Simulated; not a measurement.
# BC3: one candidate of a structure search, part 2 of 4

Aim: relax a trial structure of BC3 and see where it ends.

DFT PBE, scalar-relativistic, plane waves, PAW. The steps go on from the part before.

## (5) Spin check on a coarse mesh

File input.yaml:

```yaml
crystal:
  lattice:
    - [3.0073999858, 0.0, 0.0]
    - [0.0, 3.0073999858, 0.0]
    - [0.0, 0.0, 3.0073999858]
  atoms:
    - { symbol: B, position: [0.0, 0.0, 0.0] }
    - { symbol: C, position: [0.0, 0.5, 0.5], spin: 1.0 }
    - { symbol: C, position: [0.5, 0.5, 0.0], spin: 1.0 }
    - { symbol: C, position: [0.5, 0.0, 0.5], spin: 1.0 }
basis:
  ecutwfc: 420
kpoints:
  mp_grid: { grid: [6, 6, 6] }
hamiltonian:
  xc: pbe
scf:
  occupations: { method: gaussian, width: 0.1 }
  lower_state_search: "off"
output:
  forces: true
  stress: true
  eigenvalues: true
  populations: true
magnetization:
  spin_polarized: true
```

Started as:

```sh
$ dft run input.yaml --threads 1 --pin off --max-ram 2048MiB --backend cpu --events-out ev --progress --plain --runs-dir out
```

The log of the run (excerpt; [...] marks lines left out):

```text
[...]
SCF converged after 17 iterations
Magnetization: 0.0000 μB (7.5000 up, 7.5000 down)
Absolute magnetization: 0.0000 μB (∫|ρ↑−ρ↓|, with the PAW one-centre terms)
Spin contamination: 0.0000 ħ² per cell (⟨S²⟩ above its minimum at these occupations)
[...]
  P = ⅓ Tr σ = -0.0009 GPa (-0.009 kbar)
--- Band table (eV; the first three rows and the last of 40) ---
  k-point 0 ↑: bands = ["-7.5221", "4.6486", "4.6486", "4.6486", "6.2588", "6.2588", "10.6515", "14.0553", "14.0553", "14.0553", "15.4888", "15.4888", "15.4888"]
[...]
--- Löwdin populations: 4 sites ---
  site symbol       q [e]    m [muB]
     0      B      2.7526     0.0000
     1      C      4.0499     0.0000
     2      C      4.0499     0.0000
     3      C      4.0499     0.0000
  spilling = 0.006512 (of n_electrons = 15.000000)
```

It took 2.3 s on 1 thread of Arm Neoverse V1, shared host; peak memory 0.25 GiB.

Per atom:

| atom | Löwdin electrons |
| --- | --- |
| B1 | 2.75 |
| C2 | 4.05 |
| C3 | 4.05 |
| C4 | 4.05 |

The same cell is solved with trial moments on C. The largest site moment that stays is 0.00 μB and the cell's total 0.00 μB. The workflow keeps spin only above 0.25 μB on a site, so the next run goes without spin.

## (6) Relaxation on the finer mesh

The end of the coarse run is made exact in the group found at a tolerance of 0.06 Å and reduced to its primitive cell.

File input.yaml:

```yaml
crystal:
  lattice:
    - [3.0073999858, 0.0, 0.0]
    - [0.0, 3.0073999858, 0.0]
    - [0.0, 0.0, 3.0073999858]
  atoms:
    - { symbol: B, position: [0.0, 0.0, 0.0] }
    - { symbol: C, position: [0.0, 0.5, 0.5] }
    - { symbol: C, position: [0.5, 0.5, 0.0] }
    - { symbol: C, position: [0.5, 0.0, 0.5] }
basis:
  ecutwfc: 420
kpoints:
  mp_grid: { grid: [16, 16, 16] }
hamiltonian:
  xc: pbe
scf:
  occupations: { method: gaussian, width: 0.1 }
output:
  forces: true
  stress: true
  eigenvalues: true
relax:
  adjacent_minimum: "off"
  f_tol: 0.01
  max_steps: 80
  cell: { stress_tol: 0.05 }
```

Started as:

```sh
$ dft run input.yaml --threads 1 --pin off --max-ram 2048MiB --backend cpu --events-out ev --progress --plain --runs-dir out
```

The log of the run (excerpt; [...] marks lines left out):

```text
Warning: RAYON_NUM_THREADS=1 ignored (pool sized by the plan → 1); use --threads N
[...]
[... 4 set-up lines as earlier in the session ...]
[...]
Crystal: 4 atoms, lattice volume = 27.200 Å³
[...]
  cell:  # Å, volume = 27.3181 Å³
    - [3.011735476608818, -4.49383653690355e-34, 0.0]
    - [-4.81482486096809e-34, 3.011735476608818, 4.012354050806741e-36]
    - [0.0, 4.012354050806741e-36, 3.011735476608818]
  atoms:
    - { symbol: B, position: [-6.253877003984756e-37, -3.517805814550976e-38, -5.211564170040383e-38] }
    - { symbol: C, position: [5.4200267369459315e-37, 0.5, 0.5] }
    - { symbol: C, position: [0.5, 0.5, 1.5634692510075628e-37] }
    - { symbol: C, position: [0.5, 6.51445520402549e-39, 0.5] }
```

It took 15 s on 1 thread of Arm Neoverse V1, shared host; peak memory 0.34 GiB.

Step by step:

```csv
step,energy from step 1 (eV/cell),largest force component (eV/Å),pressure (GPa),volume (Å³)
1,0.0000,0.0000,0.74,27.20
2,0.0000,0.0000,0.39,27.26
3,0.0001,0.0000,0.00,27.32
4,-0.0003,0.0000,0.02,27.32
```

Step 1 is the start. Step 4 repeats the geometry before it on a plane-wave basis chosen anew for that cell, so its energy need not be comparable with the rows above.

|  | before | after | change |
| --- | --- | --- | --- |
| a (Å) | 3.007 | 3.012 | +0.1 % |
| b (Å) | 3.007 | 3.012 | +0.1 % |
| c (Å) | 3.007 | 3.012 | +0.1 % |
| volume (Å³/atom) | 6.80 | 6.83 | +0.4 % |
| shortest distance (Å) | 2.127 | 2.130 | +0.1 % |
| space group (0.01 Å) | Pm-3m | Pm-3m | same |

The run keeps the 48 symmetry operations of the start, so it could not have lowered the symmetry.

## (7) The kicked end on a coarse mesh

The end of the kicked run is made exact in the group found at a tolerance of 0.05 Å and reduced to its primitive cell.

File input.yaml:

```yaml
crystal:
  lattice:
    - [2.6676576801, 0.0, 0.0]
    - [0.6499097562, 3.5582785435, 0.0]
    - [0.0595292758, 0.0902286793, 5.693477261]
  atoms:
    - { symbol: B, position: [0.318818649, 0.8862315558, 0.5023069483] }
    - { symbol: B, position: [0.0595936867, 0.7515012896, 0.0749680896] }
    - { symbol: C, position: [0.7874343596, 0.3799069216, 0.7349137475] }
    - { symbol: C, position: [0.9875890097, 0.4389737142, 0.275898813] }
    - { symbol: C, position: [0.5524130992, 0.7546312622, 0.9062996553] }
    - { symbol: C, position: [0.8331439797, 0.6024528666, 0.502265427] }
    - { symbol: C, position: [0.3576665557, 0.1203202633, 0.7434825867] }
    - { symbol: C, position: [0.1033406605, 0.0659821267, 0.2598647327] }
basis:
  ecutwfc: 420
kpoints:
  mp_grid: { grid: [6, 6, 4] }
hamiltonian:
  xc: pbe
scf:
  occupations: { method: gaussian, width: 0.1 }
  lower_state_search: "off"
output:
  forces: true
  stress: true
  eigenvalues: true
```

Started as:

```sh
$ dft run input.yaml --threads 1 --pin off --max-ram 2048MiB --backend cpu --events-out ev --progress --plain --runs-dir out
```

The log of the run (excerpt; [...] marks lines left out):

```text
Warning: RAYON_NUM_THREADS=1 ignored (pool sized by the plan → 1); use --threads N
[...]
[... 4 set-up lines as earlier in the session ...]
[...]
Crystal: 8 atoms, lattice volume = 54.044 Å³
[...]
  atom   5  C     -0.02229443     0.00098420    -0.12164465
  atom   6  C     -0.15287775     0.09882827    -0.00599801
  atom   7  C     -0.00791995    -0.07381119    -0.00816671
  atom   8  C     -0.09687888    -0.21243027    -0.03907204
[...]
--- Stress (GPa, compression-positive) ---
        0.707762       3.016758      -0.184830
        3.016766       7.069676       0.196860
       -0.184824       0.196851      -1.356571
  P = ⅓ Tr σ = 2.1403 GPa (21.403 kbar)
--- Band table (eV; the first three rows and the last of 76) ---
[... band rows left out ...]
[...]
```

Run time: 10 s. Hardware: 1 thread of Arm Neoverse V1, shared host; peak memory 0.36 GiB.

The probe gives pressure 2.1 GPa, largest force 0.24 eV/Å, gap on this mesh none (metal). A guess like this is first relaxed loosely on the coarse mesh.

## (8) Spin check on a coarse mesh (after the kick)

File input.yaml:

```yaml
crystal:
  lattice:
    - [2.6676576801, 0.0, 0.0]
    - [0.6499097562, 3.5582785435, 0.0]
    - [0.0595292758, 0.0902286793, 5.693477261]
  atoms:
    - { symbol: B, position: [0.318818649, 0.8862315558, 0.5023069483] }
    - { symbol: B, position: [0.0595936867, 0.7515012896, 0.0749680896] }
    - { symbol: C, position: [0.7874343596, 0.3799069216, 0.7349137475], spin: 1.0 }
    - { symbol: C, position: [0.9875890097, 0.4389737142, 0.275898813], spin: 1.0 }
    - { symbol: C, position: [0.5524130992, 0.7546312622, 0.9062996553], spin: 1.0 }
    - { symbol: C, position: [0.8331439797, 0.6024528666, 0.502265427], spin: 1.0 }
    - { symbol: C, position: [0.3576665557, 0.1203202633, 0.7434825867], spin: 1.0 }
    - { symbol: C, position: [0.1033406605, 0.0659821267, 0.2598647327], spin: 1.0 }
basis:
  ecutwfc: 420
kpoints:
  mp_grid: { grid: [6, 6, 4] }
hamiltonian:
  xc: pbe
scf:
  occupations: { method: gaussian, width: 0.1 }
  lower_state_search: "off"
output:
  forces: true
  stress: true
  eigenvalues: true
  populations: true
magnetization:
  spin_polarized: true
```

Started as:

```sh
$ dft run input.yaml --threads 1 --pin off --max-ram 2048MiB --backend cpu --events-out ev --progress --plain --runs-dir out
```

The log of the run (excerpt; [...] marks lines left out):

```text
[...]
SCF converged after 16 iterations
Magnetization: -0.0000 μB (15.0000 up, 15.0000 down)
Absolute magnetization: 0.0000 μB (∫|ρ↑−ρ↓|, with the PAW one-centre terms)
Spin contamination: 0.0000 ħ² per cell (⟨S²⟩ above its minimum at these occupations)
[...]
Free energy (F): -1811.672933 eV
[...]
E sigma→0 (E₀):  -1811.667733 eV
Entropy (-TS):   -0.010400 eV (-1.300 meV/atom)
Fermi energy:    9.591345 eV
[...]
--- Band table (eV; the first three rows and the last of 152) ---
[... band rows left out ...]
[...]
--- Löwdin populations: 8 sites ---
  site symbol       q [e]    m [muB]
     0      B      2.8880    -0.0000
     1      B      2.9752    -0.0000
     2      C      3.9411     0.0000
     3      C      3.9048     0.0000
     4      C      4.0724    -0.0000
     5      C      4.0621     0.0000
     6      C      4.0368     0.0000
     7      C      3.9799     0.0000
  spilling = 0.004656 (of n_electrons = 30.000000)
```

Wall time 49 s (1 thread of Arm Neoverse V1, shared host); peak memory 0.43 GiB.

By site:

```
atom  Löwdin electrons
  B1              2.89
  B2              2.98
  C3              3.94
  C4              3.90
  C5              4.07
  C6              4.06
  C7              4.04
  C8              3.98
```

The same cell is solved with trial moments on C. The largest site moment that stays is 0.00 μB and the cell's total 0.00 μB. The workflow keeps spin only above 0.25 μB on a site, so the next run goes without spin.

(Part 2 of 4 ends here.)
